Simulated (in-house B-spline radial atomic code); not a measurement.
# U⁷⁵⁺: binding energies from hole states

Wanted: ΔSCF binding energies of U⁷⁵⁺.

Method: Dirac-Hartree-Fock, average of configuration, Fermi nucleus, basis-set limit. Code: in-house B-spline radial atomic code version 1.

## (1) The atom as given

- element: uranium (Z = 92)
- charge: +75
- electrons: 17
- configuration: [Ne] 3s2 3p5
- Hamiltonian: Dirac-Coulomb
- nucleus: Fermi, rms radius 5.857 fm

Outer shells as boxes (Hund's rule):

[Ne] 3s2 3p5
```
[Ne] core
3s [↑↓]
3p [↑↓][↑↓][↑ ]
```

The boxes draw the filling by Hund's rule, which heavy ions in jj coupling don't follow; these runs average over all states of the configuration.

The run's settings:

```ini
Z = 92
electrons = 17.0
configuration = [Ne] 3s2 3p5
hamiltonian = dirac
method = hf
spin_polarised = False
nucleus = fermi
rms_radius = 5.8571
mass_number = 238
atomic_mass = 238.050786936
speed_of_light = 137.035999084
```

The reference is known from an earlier run: -20999.799471 hartree in all. Up to eight levels, counted from the top:

| orbital | occupation | energy (eV) | <r> (bohr) |
| --- | --- | --- | --- |
| 1s1/2 | 2 | -123141.4 | 0.01365 |
| 2s1/2 | 2 | -28392.6 | 0.05600 |
| 2p1/2 | 2 | -27644.3 | 0.04539 |
| 2p3/2 | 4 | -23742.1 | 0.05528 |
| 3s1/2 | 2 | -11224.6 | 0.1386 |
| 3p1/2 | 1.66667 | -10933.6 | 0.1293 |
| 3p3/2 | 3.33333 | -9894.16 | 0.1443 |

## (2) The 1s hole

Changes to the settings of step 1:

```diff
@@ -1,4 +1,4 @@
 Z = 92
-electrons = 17.0
-configuration = [Ne] 3s2 3p5
+electrons = 16.0
+configuration = 1s1 2s2 2p6 3s2 3p5
 hamiltonian = dirac
```

From the run's result record (rounded, not every field):

```text
{
  "status": "converged",
  "iterations": 7,
  "energy [hartree]": {"total": -16475.8851106, "kinetic": 20897.3325918, "nuclear": -38694.1042658, "coulomb": 1467.98688793, "exact_exchange": -147.100324562},
  "breit [hartree]": {"gaunt": 14.92, "retardation": -1.779332, "frequency_dependence": -0.4873986},
  "qed [hartree]": {"self_energy": 20.92316, "uehling": -5.082503, "wichmann_kroll": 0.2704739},
  "total_with_corrections [hartree]": -16447.0914484,
  "orbitals [hartree, bohr; first row names the columns]": [
    ["name", "occ", "eps", "<r>"],
    ["1s1/2", 1.0, -4592.9626, 0.013628],
    ["2s1/2", 2.0, -1064.6464, 0.055492],
    ["2p1/2", 2.0, -1042.4302, 0.044768],
    ["2p3/2", 4.0, -893.32322, 0.05468],
    ["3s1/2", 2.0, -422.07106, 0.13717],
    ["3p1/2", 1.6667, -412.60505, 0.12754],
    ["3p3/2", 3.3333, -372.83179, 0.14256]
  ],
  "sum_r [bohr^k]": {"-1": 420.6781, "1": 1.394977, "2": 0.1808402},
  "energy_minus_base [hartree]": 4523.91436,
  "energy_minus_base_with_corrections [hartree]": 4496.85644
}
```

It took 0.2 s on 1 thread, shared host.

energy_minus_base is the energy less that of the reference run.

## (3) The 2s hole

Changes to the settings of step 2:

```diff
@@ -2,3 +2,3 @@
 electrons = 16.0
-configuration = 1s1 2s2 2p6 3s2 3p5
+configuration = 1s2 2s1 2p6 3s2 3p5
 hamiltonian = dirac
```

Result record:

```text
{
  "status": "converged",
  "iterations": 7,
  "energy [hartree]": {"total": -19956.7004317, "kinetic": 25435.6057496, "nuclear": -46824.2869404, "coulomb": 1627.25139416, "exact_exchange": -195.270635051},
  "breit [hartree]": {"gaunt": 32.05576, "retardation": -2.995656, "frequency_dependence": -0.9615088},
  "qed [hartree]": {"self_energy": 31.3892, "uehling": -7.861921, "wichmann_kroll": 0.4200365},
  "total_with_corrections [hartree]": -19904.6233444,
  "orbitals [hartree, bohr; first row names the columns]": [
    ["name", "occ", "eps", "<r>"],
    ["1s1/2", 2.0, -4546.4942, 0.013654],
    ["2s1/2", 1.0, -1059.0576, 0.055935],
    ["2p1/2", 2.0, -1031.4891, 0.045189],
    ["2p3/2", 4.0, -886.60226, 0.055028],
    ["3s1/2", 2.0, -420.34361, 0.1376],
    ["3p1/2", 1.6667, -410.49715, 0.12822],
    ["3p3/2", 3.3333, -371.53119, 0.14307]
  ],
  "sum_r [bohr^k]": {"-1": 509.0977, "1": 1.359522, "2": 0.1789246},
  "energy_minus_base [hartree]": 1043.09904,
  "energy_minus_base_with_corrections [hartree]": 1039.32455
}
```

Wall time 0.2 s (1 thread, shared host).

## (4) The 2p1/2 hole

In configurations, a minus sign after the shell means j = l − 1/2 and a plus sign j = l + 1/2; the count of electrons follows.

Changes to the settings of step 3:

```diff
@@ -2,3 +2,3 @@
 electrons = 16.0
-configuration = 1s2 2s1 2p6 3s2 3p5
+configuration = 1s2 2s2 2p-1 2p+4 3s2 3p5
 hamiltonian = dirac
```

Result record:

```text
{
  "status": "converged",
  "iterations": 7,
  "energy [hartree]": {"total": -19984.3178552, "kinetic": 25482.1228926, "nuclear": -46872.0044291, "coulomb": 1601.72748697, "exact_exchange": -196.163805704},
  "breit [hartree]": {"gaunt": 30.59668, "retardation": -2.870735, "frequency_dependence": -0.9563712},
  "qed [hartree]": {"self_energy": 33.29106, "uehling": -8.326966, "wichmann_kroll": 0.4425258},
  "total_with_corrections [hartree]": -19932.1082884,
  "orbitals [hartree, bohr; first row names the columns]": [
    ["name", "occ", "eps", "<r>"],
    ["1s1/2", 2.0, -4551.7124, 0.013643],
    ["2s1/2", 2.0, -1058.9905, 0.055764],
    ["2p1/2", 1.0, -1035.3193, 0.04532],
    ["2p3/2", 4.0, -889.09977, 0.054939],
    ["3s1/2", 2.0, -420.90326, 0.13754],
    ["3p1/2", 1.6667, -410.48046, 0.12805],
    ["3p3/2", 3.3333, -371.9068, 0.14293]
  ],
  "sum_r [bohr^k]": {"-1": 509.6258, "1": 1.368813, "2": 0.1797632},
  "energy_minus_base [hartree]": 1015.48162,
  "energy_minus_base_with_corrections [hartree]": 1011.8396
}
```

It took 0.2 s on 1 thread, shared host.

## (5) The 2p3/2 hole

Changes to the settings of step 4:

```diff
@@ -2,3 +2,3 @@
 electrons = 16.0
-configuration = 1s2 2s2 2p-1 2p+4 3s2 3p5
+configuration = 1s2 2s2 2p-2 2p+3 3s2 3p5
 hamiltonian = dirac
```

Result record:

```text
{
  "status": "converged",
  "iterations": 7,
  "energy [hartree]": {"total": -20127.5952447, "kinetic": 26026.687498, "nuclear": -47582.5726836, "coulomb": 1628.33173053, "exact_exchange": -200.041789645},
  "breit [hartree]": {"gaunt": 32.06367, "retardation": -2.859627, "frequency_dependence": -0.7335408},
  "qed [hartree]": {"self_energy": 33.2826, "uehling": -8.405415, "wichmann_kroll": 0.4474588},
  "total_with_corrections [hartree]": -20073.7676042,
  "orbitals [hartree, bohr; first row names the columns]": [
    ["name", "occ", "eps", "<r>"],
    ["1s1/2", 2.0, -4546.0758, 0.013649],
    ["2s1/2", 2.0, -1057.5016, 0.055814],
    ["2p1/2", 2.0, -1032.4901, 0.045193],
    ["2p3/2", 3.0, -887.81747, 0.055396],
    ["3s1/2", 2.0, -420.60627, 0.13763],
    ["3p1/2", 1.6667, -410.55996, 0.1282],
    ["3p3/2", 3.3333, -371.47162, 0.14274]
  ],
  "sum_r [bohr^k]": {"-1": 517.3503, "1": 1.360249, "2": 0.1789827},
  "energy_minus_base [hartree]": 872.204226,
  "energy_minus_base_with_corrections [hartree]": 870.180288
}
```

Run time: 0.23 s. Hardware: 1 thread, shared host.

Radial density 4πr²n(r) and radial functions P(r) = rR(r):

```
r (bohr)      4πr²n   2p3/2    3p3/2
0.000957      21.50  0.0203   0.0122
 0.00133      32.84  0.0371   0.0223
 0.00185      48.79  0.0675   0.0406
 0.00257      69.66  0.1213   0.0729
 0.00357      94.38  0.2153   0.1291
 0.00497      119.3  0.3770   0.2254
 0.00690      137.0  0.6412   0.3814
 0.00960      140.0  1.0582   0.6240
  0.0133      128.0  1.6577   0.9622
  0.0185      115.5  2.4499   1.3794
  0.0258      123.9  3.3205   1.7549
  0.0358      143.7  3.9682   1.8173
  0.0498      128.0  4.0156   1.2088
  0.0692      74.73  3.2287  -0.2372
  0.0963      57.43  1.8915  -2.0212
   0.134      64.54  0.7256  -2.9188
   0.186      31.82  0.1654  -2.2340
   0.259      4.365  0.0216  -0.8879
   0.359     0.1220  0.0020  -0.1592
   0.500  0.0003602  0.0001  -0.0093
```

On the record's full grid the radial density has clear maxima near r = 0.0081, 0.036, 0.13 bohr.

X-ray form factor of the spherical density:

| sinθ/λ (1/Å) | f (electrons) |
| --- | --- |
| 0 | 16.000 |
| 0.1 | 15.987 |
| 0.2 | 15.947 |
| 0.3 | 15.882 |
| 0.4 | 15.791 |
| 0.6 | 15.536 |
| 0.8 | 15.191 |
| 1 | 14.765 |
| 1.4 | 13.722 |
| 1.8 | 12.521 |
| 2.5 | 10.363 |
| 4 | 6.958 |
| 6 | 5.053 |

## (6) The 3s hole

Changes to the settings of step 5:

```diff
@@ -2,3 +2,3 @@
 electrons = 16.0
-configuration = 1s2 2s2 2p-2 2p+3 3s2 3p5
+configuration = 1s2 2s2 2p6 3s1 3p5
 hamiltonian = dirac
```

Result record:

```text
{
  "status": "converged",
  "iterations": 7,
  "energy [hartree]": {"total": -20587.3420102, "kinetic": 26376.9751754, "nuclear": -48479.2572177, "coulomb": 1727.22316939, "exact_exchange": -212.283137205},
  "breit [hartree]": {"gaunt": 33.81391, "retardation": -3.12648, "frequency_dependence": -0.942504},
  "qed [hartree]": {"self_energy": 32.92662, "uehling": -8.25113, "wichmann_kroll": 0.4398529},
  "total_with_corrections [hartree]": -20532.449481,
  "orbitals [hartree, bohr; first row names the columns]": [
    ["name", "occ", "eps", "<r>"],
    ["1s1/2", 2.0, -4534.8835, 0.013653],
    ["2s1/2", 2.0, -1051.2302, 0.055998],
    ["2p1/2", 2.0, -1024.2893, 0.045355],
    ["2p3/2", 4.0, -880.59139, 0.055226],
    ["3s1/2", 1.0, -418.92179, 0.13812],
    ["3p1/2", 1.6667, -407.75673, 0.12885],
    ["3p3/2", 3.3333, -369.21424, 0.14378]
  ],
  "sum_r [bohr^k]": {"-1": 527.0939, "1": 1.28304, "2": 0.1623108},
  "energy_minus_base [hartree]": 412.45746,
  "energy_minus_base_with_corrections [hartree]": 411.498411
}
```

It took 0.2 s on 1 thread, shared host.

## (7) The 3p hole

Changes to the settings of step 6:

```diff
@@ -2,3 +2,3 @@
 electrons = 16.0
-configuration = 1s2 2s2 2p6 3s1 3p5
+configuration = 1s2 2s2 2p6 3s2 3p4
 hamiltonian = dirac
```

Result record:

```text
{
  "status": "converged",
  "iterations": 7,
  "energy [hartree]": {"total": -20623.5027784, "kinetic": 26490.7515325, "nuclear": -48627.1002229, "coulomb": 1728.0380386, "exact_exchange": -215.192126547},
  "breit [hartree]": {"gaunt": 33.68389, "retardation": -3.085725, "frequency_dependence": -0.9032118},
  "qed [hartree]": {"self_energy": 33.41588, "uehling": -8.387262, "wichmann_kroll": 0.4465562},
  "total_with_corrections [hartree]": -20568.2997931,
  "orbitals [hartree, bohr; first row names the columns]": [
    ["name", "occ", "eps", "<r>"],
    ["1s1/2", 2.0, -4535.0537, 0.013653],
    ["2s1/2", 2.0, -1051.5627, 0.055951],
    ["2p1/2", 2.0, -1024.2997, 0.045355],
    ["2p3/2", 4.0, -880.60731, 0.055225],
    ["3s1/2", 2.0, -418.21914, 0.13819],
    ["3p1/2", 1.3333, -408.13485, 0.12885],
    ["3p3/2", 2.6667, -369.6665, 0.14372]
  ],
  "sum_r [bohr^k]": {"-1": 528.7035, "1": 1.282251, "2": 0.1617502},
  "energy_minus_base [hartree]": 376.296692,
  "energy_minus_base_with_corrections [hartree]": 375.648099
}
```

Wall time 0.19 s (1 thread, shared host).

## (8) Results

| hole | ΔSCF (eV) | with Breit, QED, recoil (eV) | −ε of the parent (eV) | −ε less ΔSCF (eV) |
| --- | --- | --- | --- | --- |
| 1s | 123102.0 | 122365.7 | 123141.4 | 39.42 |
| 2s | 28384.2 | 28281.5 | 28392.6 | 8.43 |
| 2p1/2 | 27632.7 | 27533.6 | 27644.3 | 11.67 |
| 2p3/2 | 23733.9 | 23678.8 | 23742.1 | 8.17 |
| 3s | 11223.5 | 11197.4 | 11224.6 | 1.02 |
| 3p | 10239.6 | 10221.9 | - | - |

**Reading.** Every ΔSCF value lies below −ε, since the other electrons relax into the hole: by 39.4 eV for 1s and 1.02 eV for 3s. The spin-orbit splitting of the 2p hole is 3854.75 eV with those corrections. Two partly filled shells share a symmetry and can mix in the average, which may lower the energy, in these hole states: 2p1/2; 2p3/2. A dash stands where an open shell is averaged over j, so that no single parent level belongs to the hole. Values are for the free ion, measured from the vacuum level.
